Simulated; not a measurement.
# C2H2ClGe radical: single points with varied inputs, part 2 of 2

Gaussian basis; the settings change from run to run.

## 7. r2SCANh/STO-3G

Set apart from the defaults: finite nuclei, a point charge of -1.00 e beside it.

in.yaml

```yaml
crystal:
  periodic: [false, false, false]
  atoms:
    - {symbol: C, position_ang: [0.704602, -2.230657, 1.052315]}
    - {symbol: C, position_ang: [0.403414, -1.165889, 0.560656]}
    - {symbol: Ge, position_ang: [-0.012462, 0.525018, -0.190877]}
    - {symbol: Cl, position_ang: [-1.955038, 0.374722, -1.089535]}
    - {symbol: H, position_ang: [0.990382, 0.857407, -1.295569]}
    - {symbol: H, position_ang: [-0.088798, 1.575499, 0.916910]}
basis:
  gaussian: {orbitals: STO-3G, nuclear_model: gaussian, point_charges: [{charge: -1.00, position_ang: [5.548, -0.098, -0.135]}]}
magnetization: {spin_polarized: true, initial_magnetization: 1}
hamiltonian: {xc: {name: r2SCANh}}
output: {forces: true}
```

Command:

```sh
> dft run in.yaml --threads 4 --pin off --events-out ev --progress --plain --max-ram 10444MiB
```

Log:

```text
Functional definition: r2SCANh
  name "r2SCANh"
  cite "Bursch, Neugebauer, Ehlert & Grimme, J. Chem. Phys. 156, 134105 (2022) doi:10.1063/5.0086040"
  cite "Furness, Kaplan, Ning, Perdew & Sun, J. Phys. Chem. Lett. 11, 8208 (2020) doi:10.1021/acs.jpclett.0c02405"
  cite "Furness, Kaplan, Ning, Perdew & Sun, J. Phys. Chem. Lett. 11, 9248 (2020) doi:10.1021/acs.jpclett.0c03077"
  parent r2scan
  parameter a = 0.1
  parameter k0 = 0.174
  parameter k1 = 0.065
  parameter a1 = 4.9479
  exchange = (1 - a)*r2scan_x(k0 = k0, k1 = k1, a1 = a1) + a*exact_x
  correlation = r2scan_c
439 factors; integrals over basis functions are off by at most 2.7e-5 eV
mean field evaluation 1: about -70256.0865 eV, gradient 1.4e2 eV
mean field evaluation 2: about -70077.9928 eV, gradient 1.0e2 eV
mean field evaluation 4: about -70310.0891 eV, gradient 4.1e1 eV
mean field evaluation 8: about -70331.3805 eV, gradient 2.4e0 eV
mean field evaluation 16: about -70331.3778 eV, gradient 2.0e-3 eV
mean field -70331.37778704 eV, -2584.6304613538 hartree, gradient 5.5e-5 eV, S^2 0.808974; 2 other end points of the search recorded, 0 dependent functions left out
the calculation of the forces begins
reference -70331.37779173 eV, -2584.6304615261 hartree; 32, 31 occupied and 7, 8 virtual orbitals, 439 factors
Total energy: -70331.37779173 eV, -2584.6304615261 hartree
Atom 0 at     0.704602    -2.230657     1.052315 Å, force     0.218464    -0.790990     0.357367 eV/Å
Atom 1 at     0.403414    -1.165889     0.560656 Å, force    -0.910813     3.159709    -1.398984 eV/Å
Atom 2 at    -0.012462     0.525018    -0.190877 Å, force     2.268752    -0.803074     1.214180 eV/Å
Atom 3 at    -1.955038     0.374722    -1.089535 Å, force    -0.156582     0.059422    -0.045152 eV/Å
Atom 4 at     0.990382     0.857407    -1.295569 Å, force    -1.352498    -0.357860     1.331169 eV/Å
Atom 5 at    -0.088798     1.575499     0.916910 Å, force    -0.018114    -1.294601    -1.456914 eV/Å
Dipole moment:     0.541741     0.181395     0.166550 e Å
```

Run time: 2.1 s. Hardware: 4 threads of Arm Neoverse V1, shared host.

Largest force 3.574 eV/Å, dipole 2.86 D, ⟨S²⟩ 0.809.

## 8. r2SCAN/STO-3G

This run has charge +1, multiplicity 1, rVV10 dispersion.

in.yaml, as its differences from that of step 7:

```diff
@@ -10,5 +10,4 @@
 basis:
-  gaussian: {orbitals: STO-3G, nuclear_model: gaussian, point_charges: [{charge: -1.00, position_ang: [5.548, -0.098, -0.135]}]}
-magnetization: {spin_polarized: true, initial_magnetization: 1}
-hamiltonian: {xc: {name: r2SCANh}}
-output: {forces: true}
+  gaussian: {orbitals: STO-3G}
+total_charge: 1
+hamiltonian: {xc: {name: r2SCAN}, dispersion: rvv10}
```

Same command.

Log:

```text
Functional definition: r2SCAN+rVV10
  name "r2SCAN+rVV10"
  cite "Furness, Kaplan, Ning, Perdew & Sun, J. Phys. Chem. Lett. 11, 8208 (2020) doi:10.1021/acs.jpclett.0c02405"
  cite "Furness, Kaplan, Ning, Perdew & Sun, J. Phys. Chem. Lett. 11, 9248 (2020) doi:10.1021/acs.jpclett.0c03077"
  cite "Vydrov & Van Voorhis, J. Chem. Phys. 133, 244103 (2010) doi:10.1063/1.3521275"
  cite "Sabatini, Gorni & de Gironcoli, Phys. Rev. B 87, 041108(R) (2013) doi:10.1103/PhysRevB.87.041108"
  cite "Ning et al., Phys. Rev. B 106, 075422 (2022) doi:10.1103/PhysRevB.106.075422"
  parent "r2scan"
  parameter k0 = 0.174
  parameter k1 = 0.065
  parameter a1 = 4.9479
  exchange = r2scan_x(k0 = k0, k1 = k1, a1 = a1)
  correlation = r2scan_c + rvv10(11.95, 0.0093)
439 factors; integrals over basis functions are off by at most 2.7e-5 eV
mean field evaluation 1: about -69947.7340 eV, gradient 5.1e2 eV
mean field evaluation 2: about -69864.5809 eV, gradient 1.1e2 eV
mean field evaluation 4: about -69685.5675 eV, gradient 1.3e2 eV
mean field evaluation 8: about -70308.0490 eV, gradient 4.2e1 eV
mean field evaluation 16: about -70318.1730 eV, gradient 1.3e-1 eV
mean field evaluation 32: about -70318.1734 eV, gradient 2.9e-5 eV
mean field evaluation 64: about -70317.9296 eV, gradient 2.7e0 eV
mean field evaluation 96: about -70318.1714 eV, gradient 1.1e-1 eV
mean field -70318.17342813 eV, -2584.1452101139 hartree, gradient 2.4e-6 eV, S^2 0.000000; 8 other end points of the search recorded, 0 dependent functions left out
reference -70318.17343286 eV, -2584.1452102876 hartree; 31, 31 occupied and 8, 8 virtual orbitals, 439 factors
Total energy: -70318.17343286 eV, -2584.1452102876 hartree
```

Run time: 9 s. Hardware: 4 threads of Arm Neoverse V1, shared host.

## 9. wB97X-V/cc-pVTZ-DK

Set apart from the defaults: charge -1, multiplicity 1, atoms shaken by 0.08 Å, density fitting with cc-pVTZ-jkfit.

in.yaml

```yaml
crystal:
  periodic: [false, false, false]
  atoms:
    - {symbol: C, position_ang: [0.638742, -2.177469, 1.139668]}
    - {symbol: C, position_ang: [0.401336, -1.116811, 0.598780]}
    - {symbol: Ge, position_ang: [-0.062757, 0.550384, -0.230483]}
    - {symbol: Cl, position_ang: [-2.098268, 0.318429, -1.020067]}
    - {symbol: H, position_ang: [1.033881, 0.873486, -1.411460]}
    - {symbol: H, position_ang: [-0.192999, 1.469251, 0.934967]}
basis:
  gaussian: {orbitals: cc-pVTZ-DK, fitting: {mean_field: cc-pVTZ-jkfit}}
total_charge: -1
hamiltonian: {xc: {name: wB97X-V}}
output: {forces: true}
```

Launched as before.

Log:

```text
Functional definition: wB97X-V
  name "wB97X-V"
  cite "Mardirossian & Head-Gordon, Phys. Chem. Chem. Phys. 16, 9904 (2014) doi:10.1039/C3CP54374A"
  cite "Becke, J. Chem. Phys. 107, 8554 (1997) doi:10.1063/1.475007"
  cite "Vydrov & Van Voorhis, J. Chem. Phys. 133, 244103 (2010) doi:10.1063/1.3521275"
  parameter omega = 0.3/bohr
  parameter cx = 0.167
  parameter cx1 = 0.603
  parameter cx2 = 1.194
  parameter css0 = 0.556
  parameter css1 = -0.257
  parameter cos0 = 1.219
  parameter cos1 = -1.850
  parameter b = 6.0
  parameter c = 0.01
  exchange = spin_sum(e_x_unif_sr(omega)*poly(b97_u_x, 1 - cx, cx1, cx2)) + cx*exact_x_sr(omega) + exact_x_lr(omega)
  correlation = spin_sum(e_c_pw_same_spin*poly(b97_u_same, css0, css1))
      + integral(e_c_pw_opposite_spin*poly(b97_u_opposite, cos0, cos1)) + vv10(b, c)
546 factors; integrals over basis functions are off by at most 7.3e-1 eV
546 factors; integrals over basis functions are off by at most 2.0e-6 eV
mean field evaluation 1: about -71768.4684 eV, gradient 4.4e1 eV
mean field evaluation 2: about -71767.6937 eV, gradient 4.8e1 eV
mean field evaluation 4: about -71773.3018 eV, gradient 3.4e0 eV
mean field evaluation 8: about -71773.3344 eV, gradient 4.2e-2 eV
mean field evaluation 16: about -71773.3344 eV, gradient 5.8e-5 eV
mean field -71773.33436335 eV, -2637.6213881399 hartree, gradient 5.8e-5 eV, S^2 0.000000; 0 other end points of the search recorded, 0 dependent functions left out
the calculation of the forces begins
reference -71773.33436153 eV, -2637.6213880730 hartree; 32, 32 occupied and 133, 133 virtual orbitals, 546 factors
Total energy: -71773.33436153 eV, -2637.6213880730 hartree
Relativity: scalar
Atom 0 at     0.638742    -2.177469     1.139668 Å, force     0.619022    -2.477481     1.297306 eV/Å
Atom 1 at     0.401336    -1.116811     0.598780 Å, force    -0.901026     3.752583    -2.203173 eV/Å
Atom 2 at    -0.062757     0.550384    -0.230483 Å, force     1.712835    -2.943926     0.244572 eV/Å
Atom 3 at    -2.098268     0.318429    -1.020067 Å, force     0.019375     0.372027    -0.317708 eV/Å
Atom 4 at     1.033881     0.873486    -1.411460 Å, force    -1.351354     0.166438     0.945167 eV/Å
Atom 5 at    -0.192999     1.469251     0.934967 Å, force    -0.098853     1.130359     0.033836 eV/Å
Dipole moment:    -0.490720     1.786927    -0.890538 e Å
```

Wall time 4.8 s (4 threads of Arm Neoverse V1, shared host); peak memory 0.45 GiB.

Largest force 4.444 eV/Å.

## 10. RPBE/6-31G*

This run has D4 dispersion.

in.yaml

```yaml
crystal:
  periodic: [false, false, false]
  atoms:
    - {symbol: C, position_ang: [0.704602, -2.230657, 1.052315]}
    - {symbol: C, position_ang: [0.403414, -1.165889, 0.560656]}
    - {symbol: Ge, position_ang: [-0.012462, 0.525018, -0.190877]}
    - {symbol: Cl, position_ang: [-1.955038, 0.374722, -1.089535]}
    - {symbol: H, position_ang: [0.990382, 0.857407, -1.295569]}
    - {symbol: H, position_ang: [-0.088798, 1.575499, 0.916910]}
basis:
  gaussian: {orbitals: "6-31G*"}
magnetization: {spin_polarized: true, initial_magnetization: 1}
hamiltonian: {xc: {name: RPBE}, dispersion: d4}
```

Launched as before.

Log:

```text
Functional definition: RPBE
  name "RPBE"
  cite "Hammer, Hansen & Nørskov, Phys. Rev. B 59, 7413 (1999) doi:10.1103/PhysRevB.59.7413"
  cite "Perdew, Burke & Ernzerhof, Phys. Rev. Lett. 77, 3865 (1996) doi:10.1103/PhysRevLett.77.3865"
  parameter kappa = 0.804
  parameter beta = 0.06672455060314922
  exchange = rpbe_x(kappa = kappa, mu = beta*pi^2/3)
  correlation = pbe_c(beta = beta)
996 factors; their error is unknown
mean field evaluation 1: about -71116.5848 eV, gradient 4.2e1 eV
mean field evaluation 2: about -70910.8568 eV, gradient 1.3e2 eV
mean field evaluation 4: about -71130.3183 eV, gradient 1.4e1 eV
mean field evaluation 8: about -71131.4850 eV, gradient 5.7e-1 eV
mean field evaluation 16: about -71131.4565 eV, gradient 3.9e-3 eV
mean field evaluation 32: about -71122.9796 eV, gradient 2.6e1 eV
mean field -71131.45652721 eV, -2614.0328127421 hartree, gradient 1.0e-5 eV, S^2 0.770686; 8 other end points of the search recorded, 0 dependent functions left out
reference -71131.45656329 eV, -2614.0328140679 hartree; 32, 31 occupied and 56, 57 virtual orbitals, 996 factors
Total energy: -71131.92550250 eV, -2614.0500472660 hartree
```

Run time: 3.4 s. Hardware: 4 threads of Arm Neoverse V1, shared host.

⟨S²⟩ 0.771.

## 11. All runs side by side

```csv
level,charge,multiplicity,geometry,functions,energy (eV),time
PBE/def2-SVP,0,2,relaxed,88,-71114.083,3.1 s
PBE0/def2-SVP,0,2,"relaxed, point charge",88,-71117.015,8.5 s
RPA/6-31G*,0,2,relaxed,88,-71081.126,9.5 s
PBEsol/pcseg-2,0,2,"shaken, point charge",165,-71061.139,5.5 s
B3LYP5/def2-TZVPP,0,2,relaxed,180,-71139.542,12 s
r2SCANh/STO-3G,0,2,"relaxed, point charge",39,-70331.378,2.1 s
r2SCAN/STO-3G,1,1,relaxed,39,-70318.173,9 s
wB97X-V/cc-pVTZ-DK,-1,1,shaken,165,-71773.334,4.8 s
RPBE/6-31G*,0,2,relaxed,88,-71131.926,3.4 s
```

## 12. Summary of results

This closing draws on all 2 parts.

| quantity | value |
| --- | --- |
| runs | 9 |
| quickest | r2SCANh/STO-3G, 2.1 s |
| slowest | B3LYP5/def2-TZVPP, 12 s |
| spread of total energies, same state and geometry | 58.4 eV |

**Reading.** Run time spans a factor of 5, from r2SCANh/STO-3G to B3LYP5/def2-TZVPP. The jobs differ in tasks and options as well as level. At the PBE0-D4/def2-TZVP geometry and in the same state, runs without warnings or point charges leave forces up to 0.37 eV/Å (B3LYP5/def2-TZVPP).
